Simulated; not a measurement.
# CH₆FNOSi: one molecule under many settings

Aim: run CH₆FNOSi under a spread of inputs, and see what each costs and gives.

Computed with an electronic-structure code, Gaussian basis. Level: the settings change from run to run.

## (1) The relaxed structure

The structure was relaxed beforehand with PBE0-D4 in a triple-zeta def2 set.

SMILES `NCO[SiH2]F`, 11 atoms, charge 0, spin multiplicity 1.

Atoms are counted from 1 here; the program's logs count them from 0.

Bond lengths: N1–C2 1.417 Å, N1–H6 1.011 Å, N1–H7 1.011 Å, C2–O3 1.437 Å, C2–H8 1.096 Å, C2–H9 1.091 Å, O3–Si4 1.622 Å, Si4–F5 1.602 Å, Si4–H10 1.484 Å, Si4–H11 1.475 Å. Angles: C2–N1–H6 111.7°, C2–N1–H7 112.3°, H6–N1–H7 108.6°, N1–C2–O3 115.0°, N1–C2–H8 109.1°, N1–C2–H9 109.3°, O3–C2–H8 109.1°, O3–C2–H9 105.6°, H8–C2–H9 108.6°, C2–O3–Si4 124.7°, O3–Si4–F5 110.7°, O3–Si4–H10 110.9°, O3–Si4–H11 107.6°, F5–Si4–H10 105.5°, F5–Si4–H11 108.1°, H10–Si4–H11 114.1°.

## (2) wB97/def2-mTZVP

Options: the search for lower states set to off.

File in.yaml:

```yaml
crystal:
  periodic: [false, false, false]
  atoms:
    - {symbol: N, position_ang: [-0.290793, 1.302366, -1.257793]}
    - {symbol: C, position_ang: [-0.687969, -0.009613, -0.899061]}
    - {symbol: O, position_ang: [-0.684923, -0.280285, 0.512027]}
    - {symbol: Si, position_ang: [0.594921, -0.831038, 1.343160]}
    - {symbol: F, position_ang: [1.747444, 0.278973, 1.410151]}
    - {symbol: H, position_ang: [-0.884656, 2.002148, -0.833465]}
    - {symbol: H, position_ang: [0.668912, 1.496190, -1.004016]}
    - {symbol: H, position_ang: [-0.036497, -0.731516, -1.403969]}
    - {symbol: H, position_ang: [-1.714173, -0.178982, -1.227695]}
    - {symbol: H, position_ang: [1.207735, -1.997282, 0.661053]}
    - {symbol: H, position_ang: [0.145300, -1.108064, 2.720307]}
basis:
  gaussian: {orbitals: def2-mTZVP}
hamiltonian: {xc: {name: wB97}}
scf: {lower_state_search: off}
output: {forces: true}
```

Command:

```console
$ dft run in.yaml --threads 4 --pin off --events-out ev --progress --plain --max-ram 10444MiB
```

Output (excerpt; [...] marks lines left out):

```text
Functional definition: wB97
  name "wB97"
  cite "Chai & Head-Gordon, J. Chem. Phys. 128, 084106 (2008) doi:10.1063/1.2834918"
  cite "Becke, J. Chem. Phys. 107, 8554 (1997) doi:10.1063/1.475007"
[...]
  # The coefficients of nought are those of the uniform gas.
[...]
      + integral(e_c_pw_opposite_spin*poly(b97_u_opposite, 1, cos1, cos2, cos3, cos4))
[...]
1095 factors; their error is unknown
417 factors; integrals over basis functions are off by at most 1.2e-5 eV
[...]
mean field -15270.30968402 eV, -561.1735302999 hartree, gradient 5.7e-6 eV, S^2 0.000000; 0 other end points of the search recorded, 0 dependent functions left out
[...]
reference -15270.30967324 eV, -561.1735299040 hartree; 25, 25 occupied and 96, 96 virtual orbitals, 1095 factors
Total energy: -15270.30967324 eV, -561.1735299040 hartree
Atom 0 at    -0.290793     1.302366    -1.257793 Å, force     0.039371     0.190175    -0.224498 eV/Å
Atom 1 at    -0.687969    -0.009613    -0.899061 Å, force    -0.136662    -0.212945    -0.094665 eV/Å
Atom 2 at    -0.684923    -0.280285     0.512027 Å, force    -0.285264     0.114524    -0.020341 eV/Å
Atom 3 at     0.594921    -0.831038     1.343160 Å, force    -0.144783    -0.648822     0.285490 eV/Å
Atom 4 at     1.747444     0.278973     1.410151 Å, force     0.458058     0.449661     0.005594 eV/Å
Atom 5 at    -0.884656     2.002148    -0.833465 Å, force    -0.056277     0.059392     0.081531 eV/Å
Atom 6 at     0.668912     1.496190    -1.004016 Å, force     0.113669     0.020644     0.069169 eV/Å
Atom 7 at    -0.036497    -0.731516    -1.403969 Å, force     0.020776    -0.029616    -0.022351 eV/Å
Atom 8 at    -1.714173    -0.178982    -1.227695 Å, force    -0.008773    -0.005804    -0.028565 eV/Å
Atom 9 at     1.207735    -1.997282     0.661053 Å, force    -0.041093     0.063198     0.034846 eV/Å
Atom 10 at     0.145300    -1.108064     2.720307 Å, force     0.040979    -0.000407    -0.086209 eV/Å
Dipole moment:    -0.100835    -0.104838    -0.016428 e Å
Checks for a lower state left out: stability, starts, cluster_reference, orbital_swaps, neighbouring_geometries, increment
```

Run time: 2 s. Hardware: 4 threads of Arm Neoverse V2, shared host.

Largest force 0.723 eV/Å, dipole 0.70 D.

## (3) RPBE/def2-mTZVP

Set apart from the defaults: D3(BJ) with three-body dispersion.

in.yaml: that of step 2 with these lines changed.

```diff
@@ -16,4 +16,3 @@
   gaussian: {orbitals: def2-mTZVP}
-hamiltonian: {xc: {name: wB97}}
-scf: {lower_state_search: off}
+hamiltonian: {xc: {name: RPBE}, dispersion: d3bjatm}
 output: {forces: true}
```

The command is unchanged.

Output (excerpt; [...] marks lines left out):

```text
Functional definition: RPBE
  name "RPBE"
  cite "Hammer, Hansen & Nørskov, Phys. Rev. B 59, 7413 (1999) doi:10.1103/PhysRevB.59.7413"
  cite "Perdew, Burke & Ernzerhof, Phys. Rev. Lett. 77, 3865 (1996) doi:10.1103/PhysRevLett.77.3865"
[...]
1095 factors; their error is unknown
[...]
mean field -15270.24330678 eV, -561.1710909816 hartree, gradient 7.9e-6 eV, S^2 0.000000; 0 other end points of the search recorded, 0 dependent functions left out
[...]
reference -15270.24334838 eV, -561.1710925103 hartree; 25, 25 occupied and 96, 96 virtual orbitals, 1095 factors
Total energy: -15271.26796202 eV, -561.2087463672 hartree
Atom 0 at    -0.290793     1.302366    -1.257793 Å, force    -0.019443     0.135241    -0.655692 eV/Å
Atom 1 at    -0.687969    -0.009613    -0.899061 Å, force     0.012963    -0.149558    -0.343183 eV/Å
Atom 2 at    -0.684923    -0.280285     0.512027 Å, force    -0.847250     0.091813     0.421810 eV/Å
Atom 3 at     0.594921    -0.831038     1.343160 Å, force    -0.108503    -0.837249     0.216927 eV/Å
Atom 4 at     1.747444     0.278973     1.410151 Å, force     0.887178     0.823842     0.070867 eV/Å
Atom 5 at    -0.884656     2.002148    -0.833465 Å, force    -0.261584     0.316138     0.242300 eV/Å
Atom 6 at     0.668912     1.496190    -1.004016 Å, force     0.430239     0.076650     0.171373 eV/Å
Atom 7 at    -0.036497    -0.731516    -1.403969 Å, force     0.153078    -0.168703    -0.129146 eV/Å
Atom 8 at    -1.714173    -0.178982    -1.227695 Å, force    -0.247615    -0.030965    -0.103982 eV/Å
Atom 9 at     1.207735    -1.997282     0.661053 Å, force     0.082138    -0.195511    -0.091250 eV/Å
Atom 10 at     0.145300    -1.108064     2.720307 Å, force    -0.081202    -0.061697     0.199975 eV/Å
Dipole moment:    -0.101378    -0.046526    -0.034114 e Å
```

Wall time 1.1 s (4 threads of Arm Neoverse V2, shared host).

Largest force 1.213 eV/Å, dipole 0.56 D.

## (4) r2SCAN0/STO-3G

Options: atoms shaken by 0.08 Å, a point charge of 1.00 e beside it, D4 dispersion, the search for lower states set to off.

File in.yaml:

```yaml
crystal:
  periodic: [false, false, false]
  atoms:
    - {symbol: N, position_ang: [-0.332107, 1.173491, -1.167790]}
    - {symbol: C, position_ang: [-0.592288, -0.118332, -0.815686]}
    - {symbol: O, position_ang: [-0.834090, -0.296022, 0.574800]}
    - {symbol: Si, position_ang: [0.703504, -0.812364, 1.163830]}
    - {symbol: F, position_ang: [1.781700, 0.205380, 1.559148]}
    - {symbol: H, position_ang: [-0.729273, 2.038021, -0.808919]}
    - {symbol: H, position_ang: [0.802899, 1.440493, -1.031020]}
    - {symbol: H, position_ang: [0.061292, -0.814672, -1.439952]}
    - {symbol: H, position_ang: [-1.699707, -0.108090, -1.249622]}
    - {symbol: H, position_ang: [1.239066, -1.972393, 0.752697]}
    - {symbol: H, position_ang: [0.236476, -1.216585, 2.691552]}
basis:
  gaussian: {orbitals: STO-3G, point_charges: [{charge: 1.00, position_ang: [5.631, 0.684, 0.090]}]}
hamiltonian: {xc: {name: r2SCAN0}, dispersion: d4}
scf: {lower_state_search: off}
output: {forces: true}
```

Launched as before.

Output (excerpt; [...] marks lines left out):

```text
Functional definition: r2SCAN0
  name "r2SCAN0"
  cite "Bursch, Neugebauer, Ehlert & Grimme, J. Chem. Phys. 156, 134105 (2022) doi:10.1063/5.0086040"
  cite "Furness, Kaplan, Ning, Perdew & Sun, J. Phys. Chem. Lett. 11, 8208 (2020) doi:10.1021/acs.jpclett.0c02405"
  cite "Furness, Kaplan, Ning, Perdew & Sun, J. Phys. Chem. Lett. 11, 9248 (2020) doi:10.1021/acs.jpclett.0c03077"
  parent r2scan
[...]
471 factors; integrals over basis functions are off by at most 3.6e-5 eV
[...]
mean field -15068.12912304 eV, -553.7435317269 hartree, gradient 5.9e-6 eV, S^2 0.000000; 0 other end points of the search recorded, 0 dependent functions left out
[...]
reference -15068.12912793 eV, -553.7435319068 hartree; 25, 25 occupied and 10, 10 virtual orbitals, 471 factors
Total energy: -15068.18724582 eV, -553.7456676998 hartree
[...]
Atom 2 at    -0.834090    -0.296022     0.574800 Å, force     2.756784    -1.586499     1.073020 eV/Å
Atom 3 at     0.703504    -0.812364     1.163830 Å, force    -6.734176    -2.010129     7.490301 eV/Å
Atom 4 at     1.781700     0.205380     1.559148 Å, force     3.476846     3.526808    -0.271527 eV/Å
Atom 5 at    -0.729273     2.038021    -0.808919 Å, force    -1.924384    -0.208038     1.036176 eV/Å
Atom 6 at     0.802899     1.440493    -1.031020 Å, force    -4.072354    -1.202796    -0.539745 eV/Å
Atom 7 at     0.061292    -0.814672    -1.439952 Å, force    -0.639651     0.443404     1.122466 eV/Å
Atom 8 at    -1.699707    -0.108090    -1.249622 Å, force     2.028703    -1.664714     0.615830 eV/Å
Atom 9 at     1.239066    -1.972393     0.752697 Å, force     1.365000    -2.347125    -2.180257 eV/Å
Atom 10 at     0.236476    -1.216585     2.691552 Å, force     0.840597     0.646224    -3.321135 eV/Å
Dipole moment:     0.104893     0.027870    -0.227168 e Å
Checks for a lower state left out: stability, starts, cluster_reference, orbital_swaps, neighbouring_geometries, increment
```

It took 0.75 s on 4 threads of Arm Neoverse V2, shared host.

Largest force 12.018 eV/Å, dipole 1.21 D.

## (5) BHLYP/pcseg-2

This run has atoms shaken by 0.03 Å, a point charge of 1.00 e beside it, high accuracy.

File in.yaml:

```yaml
crystal:
  periodic: [false, false, false]
  atoms:
    - {symbol: N, position_ang: [-0.233202, 1.281922, -1.258870]}
    - {symbol: C, position_ang: [-0.704541, -0.021130, -0.891267]}
    - {symbol: O, position_ang: [-0.639320, -0.273319, 0.523421]}
    - {symbol: Si, position_ang: [0.643603, -0.915158, 1.396083]}
    - {symbol: F, position_ang: [1.748934, 0.328058, 1.434122]}
    - {symbol: H, position_ang: [-0.877515, 2.000917, -0.853957]}
    - {symbol: H, position_ang: [0.658178, 1.469822, -0.976925]}
    - {symbol: H, position_ang: [-0.045061, -0.735197, -1.444109]}
    - {symbol: H, position_ang: [-1.723279, -0.144533, -1.273725]}
    - {symbol: H, position_ang: [1.212054, -2.001406, 0.643963]}
    - {symbol: H, position_ang: [0.142844, -1.165696, 2.692914]}
basis:
  gaussian: {orbitals: pcseg-2, point_charges: [{charge: 1.00, position_ang: [5.479, -0.450, -0.144]}]}
hamiltonian: {xc: {name: BHLYP}}
accuracy: high
```

Launched as before.

Output:

```text
Functional definition: BHLYP
  name "BHLYP"
  cite "Becke, J. Chem. Phys. 98, 1372 (1993) doi:10.1063/1.464304"
  cite "Becke, Phys. Rev. A 38, 3098 (1988) doi:10.1103/PhysRevA.38.3098"
  cite "Lee, Yang & Parr, Phys. Rev. B 37, 785 (1988) doi:10.1103/PhysRevB.37.785"
  parameter a = 0.5
  exchange = (1 - a)*b88_x + a*exact_x
  correlation = lyp_c
4415 factors; integrals over basis functions are off by at most 2.4e-8 eV
mean field evaluation 1: about -15261.8214 eV, gradient 6.3e1 eV
mean field evaluation 2: about -15259.9810 eV, gradient 7.1e1 eV
mean field evaluation 4: about -15268.7136 eV, gradient 3.4e0 eV
mean field evaluation 8: about -15268.8855 eV, gradient 1.3e-1 eV
mean field evaluation 16: about -15268.8856 eV, gradient 7.5e-5 eV
mean field -15268.88555761 eV, -561.1211946200 hartree, gradient 7.6e-8 eV, S^2 0.000000; 0 other end points of the search recorded, 0 dependent functions left out
reference -15268.88558987 eV, -561.1211958052 hartree; 25, 25 occupied and 213, 213 virtual orbitals, 4415 factors
Total energy: -15268.88558987 eV, -561.1211958052 hartree
```

It took 13 s on 4 threads of Arm Neoverse V2, shared host; peak memory 1.7 GiB.

[end of part 1 of 2]
